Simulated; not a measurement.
# TiB2: stress in a strained cell

TiB2 is deformed so: equal xx and yy strain of +3 %. What stress and forces result, by LAPW, PAW and all-electron datasets made for the crystal?

Method: DFT PBEsol, scalar-relativistic.

### 1 Starting point

It takes space group P6/mmm (No. 191, hexagonal). Conventional cell: a = 3.029 Å, b = 3.029 Å, c = 3.228 Å, α = 90.00°, β = 90.00°, γ = 120.00°. Ti (site symmetry 6/mmm) is surrounded by 12 B at 2.38 Å. B (site symmetry -6m2) is surrounded by 3 B at 1.75 Å and 6 Ti at 2.38 Å.

Coordinates:

```xyz
3
Lattice="3.0292 0.0000 0.0000 -1.5146 2.6234 0.0000 0.0000 0.0000 3.2284" Properties=species:S:1:pos:R:3 pbc="T T T"
Ti    0.0000    0.0000    0.0000
B     0.0000    1.7489    1.6142
B     1.5146    0.8745    1.6142
```

Atoms are numbered in the order of the input: Ti1, B2, B3.

### 2 After the deformation

Space group P6/mmm before, P6/mmm after.

### 3 Full-potential LAPW

Input file input.yaml:

```yaml
crystal:
  lattice:
    - [3.1200741476, 0.0, 0.0]
    - [-1.5600370738, 2.7020634736, 0.0]
    - [0.0, 0.0, 3.2284]
  atoms:
    - { symbol: Ti, position: [0.0, 0.0, 0.0] }
    - { symbol: B, position: [0.3333333333, 0.6666666667, 0.5] }
    - { symbol: B, position: [0.6666666667, 0.3333333333, 0.5] }
kpoints:
  mp_grid: { grid: [15, 15, 13] }
  band_path:
    path:
      - [0.0, 0.0, 0.0]
      - [0.5, 0.0, 0.0]
      - [0.3333333333, 0.3333333333, 0.0]
      - [0.0, 0.0, 0.0]
      - [0.0, 0.0, 0.5]
      - [0.5, 0.0, 0.5]
      - [0.3333333333, 0.3333333333, 0.5]
      - [0.0, 0.0, 0.5]
      - [0.5, 0.0, 0.5]
    npoints: 5
scf:
  occupations: { method: fermi_dirac, width: 0.08 }
hamiltonian:
  xc: pbesol
  pseudopotentials: { kind: all_electron, lapw: { basis_error: 0.001 } }
output:
  forces: true
  stress: true
  eigenvalues: true
```

The run is started by

```sh
dft run input.yaml --threads 1 --pin off --max-ram 6144MiB --backend cpu --events-out ev --progress --plain --runs-dir out
```

Output:

```text
LAPW: plane waves up to 8.771 Å⁻¹, error target 1.0e-3 eV per atom; small_component_spin mean_spin; B in spheres of 0.901 Å, 5 of its electrons in bands, Dirac shells []; Ti in spheres of 1.277 Å, 12 of its electrons in bands, Dirac shells []
Engine: dft
Pseudopotentials: kind: all_electron
Pseudopotential: Ti, LAPW, valence charge 12, Koelling and Harmon's equation, gaussian nucleus
Pseudopotential: B, LAPW, valence charge 5, Koelling and Harmon's equation, gaussian nucleus
Functional definition: PBEsol
  exchange = pbesol_x
  correlation = pbesol_c
Crystal: 3 atoms, lattice volume = 27.217 Å³
Basis set: ecut = 293.078612399004 eV, 327 PW (Γ), exchange–correlation at level 2
Bands: 15, of which v1, the nominal top of the filled ones, is band 11 counted from 1 (10 counted from 0)
Symmetry: 24 space group operations
Space group: P6/mmm (ITA 191), of the structure as read, at distance tolerance 3.0e-5 Å
k-points: 189 of 2925
Non-local potential: Ti, projectors of the file, none
Non-local potential: B, projectors of the file, none
Initial density: superposition of atomic densities (chi_scale 0.1, normalization cell, long waves kept (reshape's long-wave potential 0.00 eV rms))
Initial wavefunctions: plane waves of lowest kinetic energy (no species holds an atomic orbital)
Functional: x = pbesol(κ = 0.804, μ = 0.12345679012345678), c = pbesol(β = 0.046)
iter 1 solved again at ethr=1.67e-2 eV; its pass at ethr=1.00e-1 eV (dr2=3.68e0 eV) is discarded
SCF iter   1: F=—  HF=-24558.271667 eV  |F-HF|=—  |Δ(HF+E_count)|=         —  Δρ=8.72e-2  dr2=3.68e0  ethr=1.67e-2  ⟨swp⟩=2.0  Hψ=20570  notcnv=0
preconditioner: auto → none  [metal: Δε(μ)=0.074 eV  Ē_g=9.291 eV  σ=0.080 eV  W_gap=0.22  n_scr=8 (ndim 8)  ℏωp=22.5 eV  f_vac=0.000  D(μ)=0.44/eV (n_scr^D=0)  sad-step TF]
iter 2 solved again at ethr=2.31e-4 eV; its pass at ethr=1.67e-2 eV (dr2=5.08e-2 eV) is discarded
SCF iter   2: F=—  HF=-24556.888274 eV  |F-HF|=—  |Δ(HF+E_count)|=    1.38e0  Δρ=1.66e-2  dr2=4.98e-2  ethr=2.31e-4  ⟨swp⟩=2.1  Hψ=15042  notcnv=0
SCF iter   3: F=—  HF=-24556.728533 eV  |F-HF|=—  |Δ(HF+E_count)|=   1.60e-1  Δρ=9.06e-3  dr2=2.11e-2  ethr=2.26e-4  ⟨swp⟩=3.0  Hψ=9243  notcnv=0
SCF iter   4: F=—  HF=-24556.720804 eV  |F-HF|=—  |Δ(HF+E_count)|=         —  Δρ=2.86e-3  dr2=2.31e-3  ethr=9.58e-5  ⟨swp⟩=3.0  Hψ=8163  notcnv=0
the basis was enlarged: its passes take 31.0 KiB over the memory plan, 1 of 1 planned eigensolver slots
SCF iter   5: F=—  HF=-24556.719514 eV  |F-HF|=—  |Δ(HF+E_count)|=   1.29e-3  Δρ=8.35e-4  dr2=2.84e-4  ethr=1.05e-5  ⟨swp⟩=3.0  Hψ=8185  notcnv=0
SCF iter   6: F=—  HF=-24556.719362 eV  |F-HF|=—  |Δ(HF+E_count)|=   1.51e-4  Δρ=5.67e-5  dr2=9.83e-7  ethr=1.29e-6  ⟨swp⟩=2.2  Hψ=7836  notcnv=0
SCF iter   7: F=-24556.719362 eV  HF=-24556.719362 eV  |F-HF|=7.83e-8  |Δ(HF+E_count)|=   2.16e-7  Δρ=1.29e-5  dr2=5.78e-8  ethr=4.47e-9  ⟨swp⟩=2.9  Hψ=8369  notcnv=0
SCF 1 converged in 7 iterations: F = -24556.719362 eV  dr2 = 5.78e-8
NSCF: frozen V_eff on 41 k-points
SCF converged after 7 iterations
Free energy (F): -24556.719362 eV
Harris-Foulkes:  -24556.719362 eV  (|F-HF|=7.83e-8)
Internal energy: -24556.710575 eV  (E = F + TS)
E sigma→0 (E₀):  -24556.714969 eV
Entropy (-TS):   -0.008787 eV (-2.929 meV/atom)
Fermi energy:    14.572106 eV
--- Per-component energies (eV) ---
  E_band       = -732.490592
  E_kinetic    = 24760.533775
  E_xc         = -1337.772269
  E_electrostatic = -47979.472082  (all electrons and nuclei)
  E_smearing   = -0.008787  (= −TS)
  E_closure    = 0.000000  (closes the sum)
  E_atoms      = -24532.065373  (free atoms, spherical and without spin; not in F)
  Σ components = -24556.719362   (vs F -24556.719362, Δ=0.00e0)
  Basis errors (estimates in eV, not in F): energy 3.8e-4 per atom: plane waves 3.3e-4 (1.8e-4 summed), levels above the bands 3.0e-26, relativity 4.6e-9, radial functions 4.4e-5, core shells 9.1e-7; eigenvalues (radial functions only) 3.5e-6; not estimated: angular momenta, meshes, grids; target (lapw.basis_error) 1.0e-3; muffin-tin radii B 0.901 Å, Ti 1.277 Å
--- Forces (eV/Å), atoms counted from 1 ---
  atom   1  Ti     0.00000000     0.00000000     0.00000000
  atom   2  B     -0.00000000     0.00000000     0.00000000
  atom   3  B     -0.00000000    -0.00000000     0.00000000
  max |Σ_I F_I| component: 5.55e-17 eV/Å
--- Stress (GPa, compression-positive) ---
      -22.773450       0.000000       0.000000
        0.000000     -22.773450       0.000000
        0.000000       0.000000     -11.661751
  P = ⅓ Tr σ = -19.0696 GPa (-190.696 kbar)
--- Band table (eV; the first three rows and the last of 189) ---
  k-point 0: bands = ["-157.6131", "-157.6012", "-42.1969", "-18.6251", "-18.3921", "-18.3921", "1.4642", "11.9220", "11.9220", "12.6307", "12.6469", "16.3406", "16.3406", "18.1641", "18.1641"]
  k-point 1: bands = ["-157.6131", "-157.6012", "-42.1961", "-18.6362", "-18.3912", "-18.3912", "1.5417", "11.6704", "11.9844", "11.9844", "13.5100", "16.1242", "16.1242", "18.0284", "18.0284"]
  k-point 2: bands = ["-157.6131", "-157.6012", "-42.1938", "-18.6666", "-18.3886", "-18.3886", "1.7678", "10.6374", "12.1701", "12.1701", "14.2849", "15.6476", "15.6476", "17.6452", "17.6452"]
  k-point 188: bands = ["-157.6071", "-157.6071", "-42.1399", "-18.7326", "-18.5817", "-18.5817", "6.2760", "6.2760", "9.1015", "11.4788", "11.4788", "16.9938", "18.4379", "18.4379", "18.8486"]
```

It took 17 s on 1 thread of Intel Xeon Platinum 8488C (Sapphire Rapids), shared host; peak memory 0.51 GiB.

This run gives: pressure -19.07 GPa; no gap.

### 4 Frozen-core PAW

Input file input.yaml:

```yaml
crystal:
  lattice:
    - [3.1200741476, 0.0, 0.0]
    - [-1.5600370738, 2.7020634736, 0.0]
    - [0.0, 0.0, 3.2284]
  atoms:
    - { symbol: Ti, position: [0.0, 0.0, 0.0] }
    - { symbol: B, position: [0.3333333333, 0.6666666667, 0.5] }
    - { symbol: B, position: [0.6666666667, 0.3333333333, 0.5] }
kpoints:
  mp_grid: { grid: [15, 15, 13] }
scf:
  occupations: { method: fermi_dirac, width: 0.08 }
hamiltonian:
  xc: pbesol
  pseudopotentials: { kind: paw }
output:
  forces: true
  stress: true
  eigenvalues: true
  efg: { contact_densities: true }
  write_density: true
  write_potential: true
  elf: true
  volumetric_format: npy
```

The run is started by

```sh
dft run input.yaml --threads 1 --pin off --max-ram 6144MiB --backend cpu --events-out ev --progress --plain --runs-dir out
```

Output:

```text
[... 1 set-up line as earlier in the session ...]
Pseudopotentials: kind: paw
Pseudopotential: Ti, paw, valence charge 12, recommended cutoff 420 eV (normal)
Pseudopotential: B, paw, valence charge 3, recommended cutoff 420 eV (normal)
[... 3 set-up lines as earlier in the session ...]
Crystal: 3 atoms, lattice volume = 27.217 Å³
Basis set: ecut = 420 eV, 539 PW (Γ), exchange–correlation on 48×48×48 points (8 copies of the dense FFT grid, shifted against one another)
Bands: 13, of which v1, the nominal top of the filled ones, is band 9 counted from 1 (8 counted from 0)
[... 2 set-up lines as earlier in the session ...]
k-points: 189 of 2925
Non-local potential: Ti, projectors of the file, l = 0: 3, l = 1: 2, l = 2: 3, l = 3: 1
Non-local potential: B, projectors of the file, l = 0: 2, l = 1: 2, l = 2: 1
PAW form: soft (Blöchl's): semilocal exchange-correlation on the pseudo side does not see the compensation charge
PAW frozen core: Ti, regenerated for the run's functional, and the local potential with it (the file was generated under x = pbe(κ = 0.804, μ = 0.2195149727645171), c = pbe(β = 0.06672455060314922))
PAW frozen core: B, regenerated for the run's functional, and the local potential with it (the file was generated under x = pbe(κ = 0.804, μ = 0.2195149727645171), c = pbe(β = 0.06672455060314922))
PAW one-centre angular grid: Ti, 590 points (default); XC on 64 Gauss nodes
PAW one-centre angular grid: B, 110 points (default); XC on 64 Gauss nodes
Initial density: superposition of atomic densities (neutral atoms: chi_scale 0, normalization atom), corrected by the library's trained network
Initial wavefunctions: pseudopotential atomic-orbital guess
[... 1 set-up line as earlier in the session ...]
SCF iter   1: F=—  HF=-2782.484095 eV  |F-HF|=—  |Δ(HF+E_count)|=         —  Δρ=6.20e-3  dr2=8.32e-3  ethr=1.77e-3  ⟨swp⟩=4.3  Hψ=11855  notcnv=0
preconditioner: auto → none  [metal: Δε(μ)=0.026 eV  Ē_g=7.784 eV  σ=0.080 eV  W_gap=0.08  n_scr=8 (ndim 8)  ℏωp=22.5 eV  f_vac=0.000  D(μ)=0.41/eV (n_scr^D=0)  sad-step TF]
SCF iter   2: F=—  HF=-2782.481278 eV  |F-HF|=—  |Δ(HF+E_count)|=   2.82e-3  Δρ=3.06e-3  dr2=2.61e-3  ethr=4.62e-5  ⟨swp⟩=2.6  Hψ=5566  notcnv=0
SCF iter   3: F=—  HF=-2782.480293 eV  |F-HF|=—  |Δ(HF+E_count)|=   9.85e-4  Δρ=2.70e-4  dr2=1.52e-5  ethr=1.45e-5  ⟨swp⟩=2.0  Hψ=3425  notcnv=0
SCF iter   4: F=—  HF=-2782.480290 eV  |F-HF|=—  |Δ(HF+E_count)|=   2.84e-6  Δρ=4.45e-5  dr2=3.13e-7  ethr=8.42e-8  ⟨swp⟩=2.9  Hψ=4156  notcnv=0
iter 5 did not close the SCF: its close was put off for the readings that it lacked (scf_convergence_deferred on its scf_iter line)
SCF iter   5: F=-2782.480290 eV  HF=-2782.480290 eV  |F-HF|=4.35e-9  |Δ(HF+E_count)|=   1.22e-7  Δρ=5.39e-6  dr2=7.91e-9  ethr=1.74e-9  ⟨swp⟩=2.5  Hψ=3227  notcnv=0
SCF iter   6: F=-2782.480290 eV  HF=-2782.480290 eV  |F-HF|=1.34e-10  |Δ(HF+E_count)|=   1.66e-9  Δρ=9.25e-7  dr2=1.95e-10  ethr=4.40e-11  ⟨swp⟩=4.1  Hψ=11781  notcnv=0
SCF 1 converged in 6 iterations: F = -2782.480290 eV  dr2 = 1.95e-10
SCF converged after 6 iterations
Free energy (F): -2782.480290 eV
Harris-Foulkes:  -2782.480290 eV  (|F-HF|=1.34e-10)
Internal energy: -2782.471504 eV  (E = F + TS)
E sigma→0 (E₀):  -2782.475897 eV
Entropy (-TS):   -0.008786 eV (-2.929 meV/atom)
Fermi energy:    14.142238 eV
--- Per-component energies (eV) ---
  E_band       = -109.785512
  E_kinetic    = 370.376293
  E_local      = -822.354572  (includes V_loc(G=0)·N_el)
  E_nonlocal   = 29.670485
  E_hartree    = 343.819388
  E_xc         = -162.447286
  E_vxc        = -200.104507  (∫ρ·V_xc dr)
  E_paw        = -1172.809433  (= ΣΔE_a)
  E_vpaw       = -175.012091  (= ΣTr[D̂ρ^β])
  E_aug_tail   = 0.000097  (compensation charges beyond the density's cutoff)
  E_ewald      = -1368.895283
  E_core_change = 0.168806  (= ΣΔE_core)
  E_smearing   = -0.008786  (= −TS)
  E_closure    = 0.000000  (closes the sum)
  Σ components = -2782.480290   (vs F -2782.480290, Δ=0.00e0)
--- Forces (eV/Å), atoms counted from 1 ---
  atom   1  Ti     0.00000000     0.00000000     0.00000000
  atom   2  B     -0.00000000     0.00000000     0.00000000
  atom   3  B      0.00000000    -0.00000000     0.00000000
  max |Σ_I F_I| component: 3.70e-17 eV/Å
--- Stress (GPa, compression-positive) ---
      -22.729125       0.000000       0.000000
        0.000000     -22.729125       0.000000
        0.000000       0.000000     -11.671123
  P = ⅓ Tr σ = -19.0431 GPa (-190.431 kbar)
--- PAW observables at the nuclei: V_zz in 10²¹ V/m², potentials from the cell's mean, atoms counted from 1 ---
  atom   1  Ti V_zz =    +1.534063   η = 0.0000   by run symmetry: allowed
            electrostatic potential = -2531.587055 V   contact ρ = 56635.871273 e/Å³
  atom   2  B  V_zz =    +0.190726   η = 0.0000   by run symmetry: allowed
            electrostatic potential = -330.005015 V   contact ρ = 481.369882 e/Å³
  atom   3  B  V_zz =    +0.190726   η = 0.0000   by run symmetry: allowed
            electrostatic potential = -330.005015 V   contact ρ = 481.369882 e/Å³
--- Band table (eV; the first three rows and the last of 189) ---
  k-point 0: bands = ["-42.6263", "-19.0538", "-18.8194", "-18.8194", "1.0325", "11.4923", "11.4923", "12.2002", "12.2167", "15.9104", "15.9104", "17.7341", "17.7341"]
  k-point 1: bands = ["-42.6255", "-19.0649", "-18.8184", "-18.8184", "1.1101", "11.2403", "11.5547", "11.5547", "13.0793", "15.6941", "15.6941", "17.5985", "17.5985"]
  k-point 2: bands = ["-42.6232", "-19.0954", "-18.8159", "-18.8159", "1.3364", "10.2075", "11.7405", "11.7405", "13.8539", "15.2176", "15.2176", "17.2154", "17.2154"]
  k-point 188: bands = ["-42.5694", "-19.1614", "-19.0090", "-19.0090", "5.8467", "5.8467", "8.6720", "11.0489", "11.0489", "16.5638", "18.0086", "18.0086", "18.4196"]
```

Wall time 4.5 s (1 thread of Intel Xeon Platinum 8488C (Sapphire Rapids), shared host); peak memory 0.44 GiB.

This run gives: pressure -19.04 GPa; no gap; Vzz Ti1 1.53 (η = 0.00), B2 0.19 (η = 0.00) (10²¹ V/m²).

Density in a lattice plane of the grid's cell (edges 3.12 and 3.12 Å, at 0.500 of the third edge), which holds B.

Values in e/Å³, 12 rows by 12 columns:
```
0.19 0.22 0.30 0.43 0.61 0.74 0.75 0.61 0.44 0.30 0.22 0.19
0.24 0.30 0.42 0.58 0.71 0.75 0.73 0.59 0.42 0.30 0.24 0.22
0.34 0.43 0.58 0.68 0.56 0.56 0.68 0.58 0.43 0.34 0.30 0.30
0.49 0.61 0.71 0.56 0.35 0.55 0.73 0.61 0.50 0.43 0.42 0.44
0.65 0.74 0.75 0.56 0.55 0.73 0.75 0.66 0.61 0.58 0.59 0.61
0.73 0.75 0.73 0.68 0.73 0.75 0.73 0.75 0.73 0.68 0.73 0.75
0.65 0.61 0.59 0.58 0.61 0.66 0.75 0.73 0.55 0.56 0.75 0.74
0.49 0.44 0.42 0.43 0.50 0.61 0.73 0.55 0.35 0.56 0.71 0.61
0.34 0.30 0.30 0.34 0.43 0.58 0.68 0.56 0.56 0.68 0.58 0.43
0.24 0.22 0.24 0.30 0.42 0.59 0.73 0.75 0.71 0.58 0.42 0.30
0.19 0.19 0.22 0.30 0.44 0.61 0.75 0.74 0.61 0.43 0.30 0.22
0.17 0.19 0.24 0.34 0.49 0.65 0.73 0.65 0.49 0.34 0.24 0.19
```
Columns run along the first of these edges and rows up along the second, over one cell in 12 and 12 even steps from the bottom left corner. Atoms in the plane (fractional): B at (0.33, 0.67), B at (0.67, 0.33).

ELF in the same plane.

Values, 12 rows by 12 columns:
```
0.21 0.30 0.45 0.61 0.71 0.76 0.77 0.72 0.61 0.45 0.30 0.22
0.33 0.45 0.55 0.55 0.46 0.42 0.48 0.57 0.56 0.45 0.34 0.30
0.53 0.61 0.55 0.27 0.06 0.05 0.27 0.55 0.61 0.53 0.45 0.45
0.71 0.71 0.46 0.06 0.01 0.10 0.48 0.71 0.70 0.61 0.56 0.61
0.82 0.76 0.42 0.05 0.10 0.43 0.77 0.81 0.71 0.55 0.57 0.72
0.86 0.77 0.48 0.27 0.48 0.77 0.85 0.77 0.48 0.27 0.48 0.77
0.82 0.72 0.57 0.55 0.71 0.81 0.77 0.43 0.10 0.05 0.42 0.76
0.71 0.61 0.56 0.61 0.70 0.71 0.48 0.10 0.01 0.06 0.46 0.71
0.53 0.45 0.45 0.53 0.61 0.55 0.27 0.05 0.06 0.27 0.55 0.61
0.33 0.30 0.34 0.45 0.56 0.57 0.48 0.42 0.46 0.55 0.55 0.45
0.21 0.22 0.30 0.45 0.61 0.72 0.77 0.76 0.71 0.61 0.45 0.30
0.17 0.21 0.33 0.53 0.71 0.82 0.86 0.82 0.71 0.53 0.33 0.21
```
Columns run along the first of these edges and rows up along the second, over one cell in 12 and 12 even steps from the bottom left corner. Atoms in the plane (fractional): B at (0.33, 0.67), B at (0.67, 0.33).

Both are smooth fields of the valence electrons: close to the nuclei they are not physical.

The highest ELF values outside the cores: 0.86 on the B–B line, 0.9 Å from B.

(Part 1 of 2 ends here.)
